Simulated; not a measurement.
# ZrSi+ (sextet): wB97M-V, B2PLYP over a scan of the distance Zr1–Si2, def2-SVP

Aim: run ZrSi+ (sextet) with these functionals over a scan of the distance Zr1–Si2, and hold them against the top wave-function level at the same points.

Program: an electronic-structure code, Gaussian basis. Level of theory: def2-SVP, all electrons in the functionals, frozen cores in the correlation of double hybrids and RPA. These are calculated values, not measurements.

The runs, in order: wB97M-V, B2PLYP, at 2.068 Å; 2.250 Å; 2.522 Å; 2.823 Å; 3.009 Å; 3.469 Å; 3.971 Å; 4.750 Å; 5.600 Å; 6.679 Å; 8.422 Å (not every functional at every point).

45 further runs of the same task are left out: 30 for a known fault of the program, 12 that didn't finish, 3 set aside as unsound or not needed.

### 1 The geometry

The geometry derives from a PBE0/def2-TZVP stationary point (not a proven minimum). One bond is set to the value named and the two fragments are kept rigid. No spin-orbit coupling is included. Elements past krypton take def2 core potentials.

2 atoms, charge 1, spin multiplicity 6.

Atoms are counted from 1 here; the program's logs count them from 0.

Bond lengths: Zr1–Si2 2.522 Å.

No dispersion term is added; wB97M-V holds VV10 nonlocal correlation.

The geometry shown and the zero of energy belong to the point 2.522 Å. The yardstick, UCCSD(T), and other wave-function levels (R restricted, U unrestricted, valence and pair active spaces) come from earlier runs.

### 2 wB97M-V, 2.068 Å

in.yaml

```yaml
crystal:
  periodic: [false, false, false]
  atoms:
    - {symbol: Zr, position_ang: [0.000000, 0.000000, 0.000000]}
    - {symbol: Si, position_ang: [0.000000, 0.000000, 2.068000]}
basis:
  gaussian: {orbitals: def2-SVP}
total_charge: 1
magnetization: {spin_polarized: true, initial_magnetization: 5}
hamiltonian: {xc: {name: wB97M-V}}
output: {orbitals: {seedname: orbitals}}
```

Launch:

```bash
dft run in.yaml --threads 1 --pin off --events-out ev --progress --plain --max-ram 2393MiB
```

Output, shortened:

```text
Functional definition: wB97M-V
  name "wB97M-V"
  cite "Mardirossian & Head-Gordon, J. Chem. Phys. 144, 214110 (2016) doi:10.1063/1.4952647"
  cite "Becke, J. Chem. Phys. 107, 8554 (1997) doi:10.1063/1.475007"
  cite "Vydrov & Van Voorhis, J. Chem. Phys. 133, 244103 (2010) doi:10.1063/1.3521275"
  # Of w^i u^j: cxij and so on, Table III.
[...]
  gx(w, u) = 1 - cx + cx01*u + cx10*w
  gss(w, u) = css00 + css04*u^4 + css10*w + css20*w^2 + css43*w^4*u^3
  gos(w, u) = cos00 + cos10*w + (cos20 + cos21*u)*w^2 + (cos60 + cos61*u)*w^6
[...]
      + integral(e_c_pw_mod_opposite_spin*gos(b97_w_opposite, b97_u_opposite)) + vv10(b, c)
496 factors; integrals over basis functions are off by at most 9.2e-4 eV
159 factors; integrals over basis functions are off by at most 5.3e-5 eV
[...]
mean field -9138.66836717 eV, -335.8398680817 hartree, gradient 2.2e-5 eV, S^2 8.751430; 2 other end points of the search recorded, 0 dependent functions left out
reference -9138.66841133 eV, -335.8398697046 hartree; 15, 10 occupied and 34, 39 virtual orbitals, 496 factors
Total energy: -9138.66841133 eV, -335.8398697046 hartree
```

It took 13 s on 1 thread of Arm Neoverse V1, shared host; peak memory 0.27 GiB.

From the report: ⟨S²⟩ of the determinant 8.751 (pure sextet: 8.75).

### 3 wB97M-V, 2.250 Å

in.yaml

```yaml
crystal:
  periodic: [false, false, false]
  atoms:
    - {symbol: Zr, position_ang: [0.000000, 0.000000, 0.000000]}
    - {symbol: Si, position_ang: [0.000000, 0.000000, 2.250000]}
basis:
  gaussian: {orbitals: def2-SVP}
total_charge: 1
magnetization: {spin_polarized: true, initial_magnetization: 5}
hamiltonian: {xc: {name: wB97M-V}}
output: {forces: true, orbitals: {seedname: orbitals}}
```

Launched as before.

Output, shortened:

```text
Functional definition: wB97M-V
  name "wB97M-V"
  cite "Mardirossian & Head-Gordon, J. Chem. Phys. 144, 214110 (2016) doi:10.1063/1.4952647"
  cite "Becke, J. Chem. Phys. 107, 8554 (1997) doi:10.1063/1.475007"
  cite "Vydrov & Van Voorhis, J. Chem. Phys. 133, 244103 (2010) doi:10.1063/1.3521275"
  # Of w^i u^j: cxij and so on, Table III.
[...]
  gx(w, u) = 1 - cx + cx01*u + cx10*w
  gss(w, u) = css00 + css04*u^4 + css10*w + css20*w^2 + css43*w^4*u^3
  gos(w, u) = cos00 + cos10*w + (cos20 + cos21*u)*w^2 + (cos60 + cos61*u)*w^6
[...]
      + integral(e_c_pw_mod_opposite_spin*gos(b97_w_opposite, b97_u_opposite)) + vv10(b, c)
496 factors; integrals over basis functions are off by at most 7.4e-4 eV
160 factors; integrals over basis functions are off by at most 5.9e-5 eV
[...]
mean field -9139.95303329 eV, -335.8870786908 hartree, gradient 1.0e-5 eV, S^2 8.751599; 4 other end points of the search recorded, 0 dependent functions left out
[...]
reference -9139.95307932 eV, -335.8870803825 hartree; 15, 10 occupied and 34, 39 virtual orbitals, 496 factors
Total energy: -9139.95307932 eV, -335.8870803825 hartree
Atom 0 at     0.000000     0.000000     0.000000 Å, force     0.000000    -0.000000    -4.363911 eV/Å
Atom 1 at     0.000000     0.000000     2.250000 Å, force    -0.000000     0.000000     4.363911 eV/Å
Dipole moment:    -0.000000    -0.000000    -0.325836 e Å
```

Wall time 21 s (1 thread of Arm Neoverse V1, shared host); peak memory 0.27 GiB.

From the report: ⟨S²⟩ of the determinant 8.752 (pure sextet: 8.75).

### 4 wB97M-V, 2.522 Å

Edit in.yaml of step 3 so:

```diff
@@ -4,3 +4,3 @@
     - {symbol: Zr, position_ang: [0.000000, 0.000000, 0.000000]}
-    - {symbol: Si, position_ang: [0.000000, 0.000000, 2.250000]}
+    - {symbol: Si, position_ang: [0.000000, 0.000000, 2.521600]}
 basis:
```

The command is unchanged.

Output, shortened:

```text
Functional definition: wB97M-V
  name "wB97M-V"
  cite "Mardirossian & Head-Gordon, J. Chem. Phys. 144, 214110 (2016) doi:10.1063/1.4952647"
  cite "Becke, J. Chem. Phys. 107, 8554 (1997) doi:10.1063/1.475007"
  cite "Vydrov & Van Voorhis, J. Chem. Phys. 133, 244103 (2010) doi:10.1063/1.3521275"
  # Of w^i u^j: cxij and so on, Table III.
[...]
  gx(w, u) = 1 - cx + cx01*u + cx10*w
  gss(w, u) = css00 + css04*u^4 + css10*w + css20*w^2 + css43*w^4*u^3
  gos(w, u) = cos00 + cos10*w + (cos20 + cos21*u)*w^2 + (cos60 + cos61*u)*w^6
[...]
      + integral(e_c_pw_mod_opposite_spin*gos(b97_w_opposite, b97_u_opposite)) + vv10(b, c)
496 factors; integrals over basis functions are off by at most 1.0e-3 eV
160 factors; integrals over basis functions are off by at most 6.4e-5 eV
[...]
mean field -9140.44290732 eV, -335.9050812292 hartree, gradient 1.4e-5 eV, S^2 8.751940; 2 other end points of the search recorded, 0 dependent functions left out
[...]
reference -9140.44295464 eV, -335.9050829682 hartree; 15, 10 occupied and 34, 39 virtual orbitals, 496 factors
Total energy: -9140.44295464 eV, -335.9050829682 hartree
Atom 0 at     0.000000     0.000000     0.000000 Å, force     0.000000    -0.000000     0.105093 eV/Å
Atom 1 at     0.000000     0.000000     2.521600 Å, force    -0.000000     0.000000    -0.105093 eV/Å
Dipole moment:     0.000000     0.000000    -0.421648 e Å
```

It took 21 s on 1 thread of Arm Neoverse V1, shared host; peak memory 0.27 GiB.

From the report: ⟨S²⟩ of the determinant 8.752 (pure sextet: 8.75).

### 5 wB97M-V, 2.823 Å

Edit in.yaml of step 4 so:

```diff
@@ -4,3 +4,3 @@
     - {symbol: Zr, position_ang: [0.000000, 0.000000, 0.000000]}
-    - {symbol: Si, position_ang: [0.000000, 0.000000, 2.521600]}
+    - {symbol: Si, position_ang: [0.000000, 0.000000, 2.823000]}
 basis:
```

Same command.

Output, shortened:

```text
Functional definition: wB97M-V
  name "wB97M-V"
  cite "Mardirossian & Head-Gordon, J. Chem. Phys. 144, 214110 (2016) doi:10.1063/1.4952647"
  cite "Becke, J. Chem. Phys. 107, 8554 (1997) doi:10.1063/1.475007"
  cite "Vydrov & Van Voorhis, J. Chem. Phys. 133, 244103 (2010) doi:10.1063/1.3521275"
  # Of w^i u^j: cxij and so on, Table III.
[...]
  gx(w, u) = 1 - cx + cx01*u + cx10*w
  gss(w, u) = css00 + css04*u^4 + css10*w + css20*w^2 + css43*w^4*u^3
  gos(w, u) = cos00 + cos10*w + (cos20 + cos21*u)*w^2 + (cos60 + cos61*u)*w^6
[...]
      + integral(e_c_pw_mod_opposite_spin*gos(b97_w_opposite, b97_u_opposite)) + vv10(b, c)
496 factors; integrals over basis functions are off by at most 7.3e-4 eV
160 factors; integrals over basis functions are off by at most 6.6e-5 eV
[...]
mean field -9140.09018599 eV, -335.8921189594 hartree, gradient 9.0e-6 eV, S^2 8.752426; 4 other end points of the search recorded, 0 dependent functions left out
[...]
reference -9140.09023425 eV, -335.8921207329 hartree; 15, 10 occupied and 34, 39 virtual orbitals, 496 factors
Total energy: -9140.09023425 eV, -335.8921207329 hartree
Atom 0 at     0.000000     0.000000     0.000000 Å, force     0.000000     0.000000     1.872342 eV/Å
Atom 1 at     0.000000     0.000000     2.823000 Å, force    -0.000000    -0.000000    -1.872342 eV/Å
Dipole moment:     0.000000    -0.000000    -0.532194 e Å
```

Wall time 26 s (1 thread of Arm Neoverse V1, shared host); peak memory 0.28 GiB.

From the report: ⟨S²⟩ of the determinant 8.752 (pure sextet: 8.75).

From 2.522 Å: +0.353 eV.

### 6 wB97M-V, 3.009 Å

in.yaml

```yaml
crystal:
  periodic: [false, false, false]
  atoms:
    - {symbol: Zr, position_ang: [0.000000, 0.000000, 0.000000]}
    - {symbol: Si, position_ang: [0.000000, 0.000000, 3.009000]}
basis:
  gaussian: {orbitals: def2-SVP}
total_charge: 1
magnetization: {spin_polarized: true, initial_magnetization: 5}
hamiltonian: {xc: {name: wB97M-V}}
output: {orbitals: {seedname: orbitals}}
```

The command is unchanged.

Output, shortened:

```text
Functional definition: wB97M-V
  name "wB97M-V"
  cite "Mardirossian & Head-Gordon, J. Chem. Phys. 144, 214110 (2016) doi:10.1063/1.4952647"
  cite "Becke, J. Chem. Phys. 107, 8554 (1997) doi:10.1063/1.475007"
  cite "Vydrov & Van Voorhis, J. Chem. Phys. 133, 244103 (2010) doi:10.1063/1.3521275"
  # Of w^i u^j: cxij and so on, Table III.
[...]
  gx(w, u) = 1 - cx + cx01*u + cx10*w
  gss(w, u) = css00 + css04*u^4 + css10*w + css20*w^2 + css43*w^4*u^3
  gos(w, u) = cos00 + cos10*w + (cos20 + cos21*u)*w^2 + (cos60 + cos61*u)*w^6
[...]
      + integral(e_c_pw_mod_opposite_spin*gos(b97_w_opposite, b97_u_opposite)) + vv10(b, c)
496 factors; integrals over basis functions are off by at most 6.2e-4 eV
160 factors; integrals over basis functions are off by at most 6.6e-5 eV
[...]
mean field -9139.72445785 eV, -335.8786786982 hartree, gradient 6.8e-6 eV, S^2 8.752672; 7 other end points of the search recorded, 0 dependent functions left out
reference -9139.72450717 eV, -335.8786805108 hartree; 15, 10 occupied and 34, 39 virtual orbitals, 496 factors
Total energy: -9139.72450717 eV, -335.8786805108 hartree
```

Wall time 73 s (1 thread of Arm Neoverse V1, shared host); peak memory 0.28 GiB.

From the report: ⟨S²⟩ of the determinant 8.753 (pure sextet: 8.75).

From 2.522 Å: +0.718 eV.

### 7 wB97M-V, 3.469 Å

Edit in.yaml of step 6 so:

```diff
@@ -4,3 +4,3 @@
     - {symbol: Zr, position_ang: [0.000000, 0.000000, 0.000000]}
-    - {symbol: Si, position_ang: [0.000000, 0.000000, 3.009000]}
+    - {symbol: Si, position_ang: [0.000000, 0.000000, 3.469000]}
 basis:
```

Launched as before.

Output, shortened:

```text
Functional definition: wB97M-V
  name "wB97M-V"
  cite "Mardirossian & Head-Gordon, J. Chem. Phys. 144, 214110 (2016) doi:10.1063/1.4952647"
  cite "Becke, J. Chem. Phys. 107, 8554 (1997) doi:10.1063/1.475007"
  cite "Vydrov & Van Voorhis, J. Chem. Phys. 133, 244103 (2010) doi:10.1063/1.3521275"
  # Of w^i u^j: cxij and so on, Table III.
[...]
  gx(w, u) = 1 - cx + cx01*u + cx10*w
  gss(w, u) = css00 + css04*u^4 + css10*w + css20*w^2 + css43*w^4*u^3
  gos(w, u) = cos00 + cos10*w + (cos20 + cos21*u)*w^2 + (cos60 + cos61*u)*w^6
[...]
      + integral(e_c_pw_mod_opposite_spin*gos(b97_w_opposite, b97_u_opposite)) + vv10(b, c)
496 factors; integrals over basis functions are off by at most 2.2e-4 eV
160 factors; integrals over basis functions are off by at most 6.7e-5 eV
[...]
mean field -9139.11658269 eV, -335.8563396981 hartree, gradient 2.8e-6 eV, S^2 8.752803; 6 other end points of the search recorded, 0 dependent functions left out
reference -9139.11662900 eV, -335.8563413999 hartree; 15, 10 occupied and 34, 39 virtual orbitals, 496 factors
Total energy: -9139.11662900 eV, -335.8563413999 hartree
```

Run time: 2 min. Hardware: 1 thread of Arm Neoverse V1, shared host; peak memory 0.28 GiB.

From the report: ⟨S²⟩ of the determinant 8.753 (pure sextet: 8.75).

From 2.522 Å: +1.326 eV.

### 8 wB97M-V, 3.971 Å

Edit in.yaml of step 7 so:

```diff
@@ -4,3 +4,3 @@
     - {symbol: Zr, position_ang: [0.000000, 0.000000, 0.000000]}
-    - {symbol: Si, position_ang: [0.000000, 0.000000, 3.469000]}
+    - {symbol: Si, position_ang: [0.000000, 0.000000, 3.971000]}
 basis:
```

Launched as before.

Output, shortened:

```text
Functional definition: wB97M-V
  name "wB97M-V"
  cite "Mardirossian & Head-Gordon, J. Chem. Phys. 144, 214110 (2016) doi:10.1063/1.4952647"
  cite "Becke, J. Chem. Phys. 107, 8554 (1997) doi:10.1063/1.475007"
  cite "Vydrov & Van Voorhis, J. Chem. Phys. 133, 244103 (2010) doi:10.1063/1.3521275"
  # Of w^i u^j: cxij and so on, Table III.
[...]
  gx(w, u) = 1 - cx + cx01*u + cx10*w
  gss(w, u) = css00 + css04*u^4 + css10*w + css20*w^2 + css43*w^4*u^3
  gos(w, u) = cos00 + cos10*w + (cos20 + cos21*u)*w^2 + (cos60 + cos61*u)*w^6
[...]
      + integral(e_c_pw_mod_opposite_spin*gos(b97_w_opposite, b97_u_opposite)) + vv10(b, c)
496 factors; integrals over basis functions are off by at most 2.8e-4 eV
160 factors; integrals over basis functions are off by at most 6.8e-5 eV
[...]
mean field -9138.78254969 eV, -335.8440642117 hartree, gradient 4.0e-6 eV, S^2 8.752628; 9 other end points of the search recorded, 0 dependent functions left out
reference -9138.78259550 eV, -335.8440658953 hartree; 15, 10 occupied and 34, 39 virtual orbitals, 496 factors
Total energy: -9138.78259550 eV, -335.8440658953 hartree
```

It took 3.9 min on 1 thread of Arm Neoverse V1, shared host; peak memory 0.29 GiB.

From the report: ⟨S²⟩ of the determinant 8.753 (pure sextet: 8.75).

From 2.522 Å: +1.660 eV.

### 9 wB97M-V, 5.600 Å

Edit in.yaml of step 8 so:

```diff
@@ -4,3 +4,3 @@
     - {symbol: Zr, position_ang: [0.000000, 0.000000, 0.000000]}
-    - {symbol: Si, position_ang: [0.000000, 0.000000, 3.971000]}
+    - {symbol: Si, position_ang: [0.000000, 0.000000, 5.600000]}
 basis:
```

Launched as before.

Output, shortened:

```text
Functional definition: wB97M-V
  name "wB97M-V"
  cite "Mardirossian & Head-Gordon, J. Chem. Phys. 144, 214110 (2016) doi:10.1063/1.4952647"
  cite "Becke, J. Chem. Phys. 107, 8554 (1997) doi:10.1063/1.475007"
  cite "Vydrov & Van Voorhis, J. Chem. Phys. 133, 244103 (2010) doi:10.1063/1.3521275"
  # Of w^i u^j: cxij and so on, Table III.
[...]
  gx(w, u) = 1 - cx + cx01*u + cx10*w
  gss(w, u) = css00 + css04*u^4 + css10*w + css20*w^2 + css43*w^4*u^3
  gos(w, u) = cos00 + cos10*w + (cos20 + cos21*u)*w^2 + (cos60 + cos61*u)*w^6
[...]
      + integral(e_c_pw_mod_opposite_spin*gos(b97_w_opposite, b97_u_opposite)) + vv10(b, c)
496 factors; integrals over basis functions are off by at most 3.1e-4 eV
160 factors; integrals over basis functions are off by at most 7.2e-5 eV
[...]
mean field -9138.29380057 eV, -335.8261030131 hartree, gradient 8.2e-6 eV, S^2 8.752026; 8 other end points of the search recorded, 0 dependent functions left out
reference -9138.29385011 eV, -335.8261048335 hartree; 15, 10 occupied and 34, 39 virtual orbitals, 496 factors
Total energy: -9138.29385011 eV, -335.8261048335 hartree
```

Run time: 8 min. Hardware: 1 thread of Arm Neoverse V1, shared host; peak memory 0.29 GiB.

From the report: ⟨S²⟩ of the determinant 8.752 (pure sextet: 8.75).

From 2.522 Å: +2.149 eV.

### 10 wB97M-V, 6.679 Å

Edit in.yaml of step 9 so:

```diff
@@ -4,3 +4,3 @@
     - {symbol: Zr, position_ang: [0.000000, 0.000000, 0.000000]}
-    - {symbol: Si, position_ang: [0.000000, 0.000000, 5.600000]}
+    - {symbol: Si, position_ang: [0.000000, 0.000000, 6.679000]}
 basis:
```

The command is unchanged.

Output, shortened:

```text
Functional definition: wB97M-V
  name "wB97M-V"
  cite "Mardirossian & Head-Gordon, J. Chem. Phys. 144, 214110 (2016) doi:10.1063/1.4952647"
  cite "Becke, J. Chem. Phys. 107, 8554 (1997) doi:10.1063/1.475007"
  cite "Vydrov & Van Voorhis, J. Chem. Phys. 133, 244103 (2010) doi:10.1063/1.3521275"
  # Of w^i u^j: cxij and so on, Table III.
[...]
  gx(w, u) = 1 - cx + cx01*u + cx10*w
  gss(w, u) = css00 + css04*u^4 + css10*w + css20*w^2 + css43*w^4*u^3
  gos(w, u) = cos00 + cos10*w + (cos20 + cos21*u)*w^2 + (cos60 + cos61*u)*w^6
[...]
      + integral(e_c_pw_mod_opposite_spin*gos(b97_w_opposite, b97_u_opposite)) + vv10(b, c)
496 factors; integrals over basis functions are off by at most 1.9e-4 eV
160 factors; integrals over basis functions are off by at most 7.4e-5 eV
[...]
mean field -9138.19994528 eV, -335.8226538946 hartree, gradient 4.0e-6 eV, S^2 8.751867; 8 other end points of the search recorded, 0 dependent functions left out
reference -9138.19999801 eV, -335.8226558324 hartree; 15, 10 occupied and 34, 39 virtual orbitals, 496 factors
Total energy: -9138.19999801 eV, -335.8226558324 hartree
```

Run time: 7.2 min. Hardware: 1 thread of Arm Neoverse V1, shared host; peak memory 0.29 GiB.

From the report: ⟨S²⟩ of the determinant 8.752 (pure sextet: 8.75).

From 2.522 Å: +2.243 eV.

### 11 B2PLYP, 2.068 Å

in.yaml

```yaml
crystal:
  periodic: [false, false, false]
  atoms:
    - {symbol: Zr, position_ang: [0.000000, 0.000000, 0.000000]}
    - {symbol: Si, position_ang: [0.000000, 0.000000, 2.068000]}
basis:
  gaussian: {orbitals: def2-SVP}
total_charge: 1
magnetization: {spin_polarized: true, initial_magnetization: 5}
hamiltonian: {xc: {name: B2PLYP}}
correlation: {electrons: outside_noble_gas}
```

Launched as before.

Output, shortened:

```text
Functional definition: B2PLYP
  name "B2PLYP"
  cite "Grimme, J. Chem. Phys. 124, 034108 (2006) doi:10.1063/1.2148954"
  cite "Becke, Phys. Rev. A 38, 3098 (1988) doi:10.1103/PhysRevA.38.3098"
  cite "Lee, Yang & Parr, Phys. Rev. B 37, 785 (1988) doi:10.1103/PhysRevB.37.785"
[...]
496 factors; integrals over basis functions are off by at most 9.2e-4 eV
[...]
mean field -9132.81476886 eV, -335.6247523113 hartree, gradient 4.8e-6 eV, S^2 8.752382; 2 other end points of the search recorded, 0 dependent functions left out
9 core orbitals not correlated: weight in the atoms' cores, before any rotation towards them, 0.992 or more for the frozen orbitals, at most 0.005 for the correlated occupied ones
reference -9132.81488901 eV, -335.6247567269 hartree; 6, 1 occupied and 34, 39 virtual orbitals, 496 factors
second order -3.14240041 eV of doubles, -0.00000000 eV of singles
Total energy: -9133.66333712 eV, -335.6559366199 hartree
```

Run time: 3.2 s. Hardware: 1 thread of Arm Neoverse V1, shared host.

From the report: ⟨S²⟩ of the determinant 8.752 (pure sextet: 8.75).

### 12 B2PLYP, 2.250 Å

Edit in.yaml of step 11 so:

```diff
@@ -4,3 +4,3 @@
     - {symbol: Zr, position_ang: [0.000000, 0.000000, 0.000000]}
-    - {symbol: Si, position_ang: [0.000000, 0.000000, 2.068000]}
+    - {symbol: Si, position_ang: [0.000000, 0.000000, 2.250000]}
 basis:
```

The command is unchanged.

Output, shortened:

```text
Functional definition: B2PLYP
  name "B2PLYP"
  cite "Grimme, J. Chem. Phys. 124, 034108 (2006) doi:10.1063/1.2148954"
  cite "Becke, Phys. Rev. A 38, 3098 (1988) doi:10.1103/PhysRevA.38.3098"
  cite "Lee, Yang & Parr, Phys. Rev. B 37, 785 (1988) doi:10.1103/PhysRevB.37.785"
[...]
496 factors; integrals over basis functions are off by at most 7.4e-4 eV
[...]
mean field -9134.16242783 eV, -335.6742778652 hartree, gradient 2.9e-6 eV, S^2 8.752372; 6 other end points of the search recorded, 0 dependent functions left out
9 core orbitals not correlated: weight in the atoms' cores, before any rotation towards them, 0.996 or more for the frozen orbitals, at most 0.003 for the correlated occupied ones
reference -9134.16255175 eV, -335.6742824189 hartree; 6, 1 occupied and 34, 39 virtual orbitals, 496 factors
second order -3.15306867 eV of doubles, -0.00000000 eV of singles
Total energy: -9135.01388029 eV, -335.7055681658 hartree
```

Wall time 4.8 s (1 thread of Arm Neoverse V1, shared host).

From the report: ⟨S²⟩ of the determinant 8.752 (pure sextet: 8.75).

### 13 B2PLYP, 2.522 Å

Edit in.yaml of step 12 so:

```diff
@@ -4,3 +4,3 @@
     - {symbol: Zr, position_ang: [0.000000, 0.000000, 0.000000]}
-    - {symbol: Si, position_ang: [0.000000, 0.000000, 2.250000]}
+    - {symbol: Si, position_ang: [0.000000, 0.000000, 2.521600]}
 basis:
```

The command is unchanged.

Output, shortened:

```text
Functional definition: B2PLYP
  name "B2PLYP"
  cite "Grimme, J. Chem. Phys. 124, 034108 (2006) doi:10.1063/1.2148954"
  cite "Becke, Phys. Rev. A 38, 3098 (1988) doi:10.1103/PhysRevA.38.3098"
  cite "Lee, Yang & Parr, Phys. Rev. B 37, 785 (1988) doi:10.1103/PhysRevB.37.785"
[...]
496 factors; integrals over basis functions are off by at most 1.0e-3 eV
[...]
mean field -9134.73810884 eV, -335.6954337520 hartree, gradient 2.0e-6 eV, S^2 8.752640; 6 other end points of the search recorded, 0 dependent functions left out
9 core orbitals not correlated: weight in the atoms' cores, before any rotation towards them, 0.999 or more for the frozen orbitals, at most 0.001 for the correlated occupied ones
reference -9134.73823705 eV, -335.6954384637 hartree; 6, 1 occupied and 34, 39 virtual orbitals, 496 factors
second order -3.18728881 eV of doubles, -0.00000000 eV of singles
Total energy: -9135.59880503 eV, -335.7270637537 hartree
```

Wall time 6 s (1 thread of Arm Neoverse V1, shared host).

From the report: ⟨S²⟩ of the determinant 8.753 (pure sextet: 8.75).

### 14 B2PLYP, 2.823 Å

Edit in.yaml of step 13 so:

```diff
@@ -4,3 +4,3 @@
     - {symbol: Zr, position_ang: [0.000000, 0.000000, 0.000000]}
-    - {symbol: Si, position_ang: [0.000000, 0.000000, 2.521600]}
+    - {symbol: Si, position_ang: [0.000000, 0.000000, 2.823000]}
 basis:
```

Same command.

Output, shortened:

```text
Functional definition: B2PLYP
  name "B2PLYP"
  cite "Grimme, J. Chem. Phys. 124, 034108 (2006) doi:10.1063/1.2148954"
  cite "Becke, Phys. Rev. A 38, 3098 (1988) doi:10.1103/PhysRevA.38.3098"
  cite "Lee, Yang & Parr, Phys. Rev. B 37, 785 (1988) doi:10.1103/PhysRevB.37.785"
[...]
496 factors; integrals over basis functions are off by at most 7.3e-4 eV
[...]
mean field -9134.47140834 eV, -335.6856326894 hartree, gradient 3.4e-6 eV, S^2 8.753283; 6 other end points of the search recorded, 0 dependent functions left out
9 core orbitals not correlated: weight in the atoms' cores, before any rotation towards them, 0.999 or more for the frozen orbitals, at most 0.000 for the correlated occupied ones
reference -9134.47153990 eV, -335.6856375240 hartree; 6, 1 occupied and 34, 39 virtual orbitals, 496 factors
second order -3.25648692 eV of doubles, -0.00000000 eV of singles
Total energy: -9135.35079136 eV, -335.7179494194 hartree
```

Run time: 9 s. Hardware: 1 thread of Arm Neoverse V1, shared host.

From the report: ⟨S²⟩ of the determinant 8.753 (pure sextet: 8.75).

From 2.522 Å: +0.248 eV.

(Part 1 of 2 ends here.)
